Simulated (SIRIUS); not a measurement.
A run of SIRIUS 7.12.0:

The input sirius.json:

```json
{
  "control": {
    "processing_unit": "cpu",
    "verbosity": 2,
    "num_bands_to_print": 24,
    "print_forces": true,
    "print_stress": true
  },
  "parameters": {
    "electronic_structure_method": "pseudopotential",
    "xc_functionals": ["XC_GGA_X_PBE_SOL", "XC_GGA_C_PBE_SOL"],
    "gk_cutoff": 9.8,
    "pw_cutoff": 19.6,
    "ngridk": [12, 12, 7],
    "shiftk": [0, 0, 0],
    "smearing": "fermi_dirac",
    "smearing_width": 0.0018374661,
    "num_bands": 24,
    "num_mag_dims": 1,
    "num_dft_iter": 100,
    "energy_tol": 1e-08,
    "density_tol": 1e-06
  },
  "iterative_solver": {
    "type": "davidson",
    "min_tolerance": 1e-10
  },
  "mixer": {
    "type": "anderson",
    "beta": 0.5,
    "max_history": 8
  },
  "settings": {
    "tol_ne": 1e-10,
    "pseudo_grid_cutoff": 6.5,
    "smooth_initial_mag": true
  },
  "unit_cell": {
    "lattice_vectors": [
      [4.960945196639, 0.0, 0.0],
      [-2.480472598319, 4.296304567085, 0.0],
      [0.0, 0.0, 7.682695071208]
    ],
    "atom_coordinate_units": "lattice",
    "atom_types": ["Ru", "Mn"],
    "atom_files": {
      "Mn": "Mn.json",
      "Ru": "Ru.json"
    },
    "atoms": {
      "Ru": [
        [0.338033, 0.687044, 0.00686, 0.0, 0.0, 1.0]
      ],
      "Mn": [
        [0.674089, 0.33432, 0.507181, 0.0, 0.0, 4.0]
      ]
    }
  }
}
```

Potentials or basis: PseudoDojo 0.4.1 PBEsol standard (scalar relativistic).

Command:

```console
$ upf_to_json Mn.upf
$ upf_to_json Ru.upf
$ OMP_NUM_THREADS=4 sirius.scf --input=sirius.json --output=out.json --task=0
```

Hardware: 4 threads of Intel(R) Xeon(R) 6975P-C (Granite Rapids), with other jobs on the host.

How long does it take, and how much memory?

It took 8.4 min on 4 threads of Intel(R) Xeon(R) 6975P-C (Granite Rapids), on a shared host, peak memory 3.4 GiB. Counts: scf iterations 23, k points 506, plane waves 2645, bands 24.
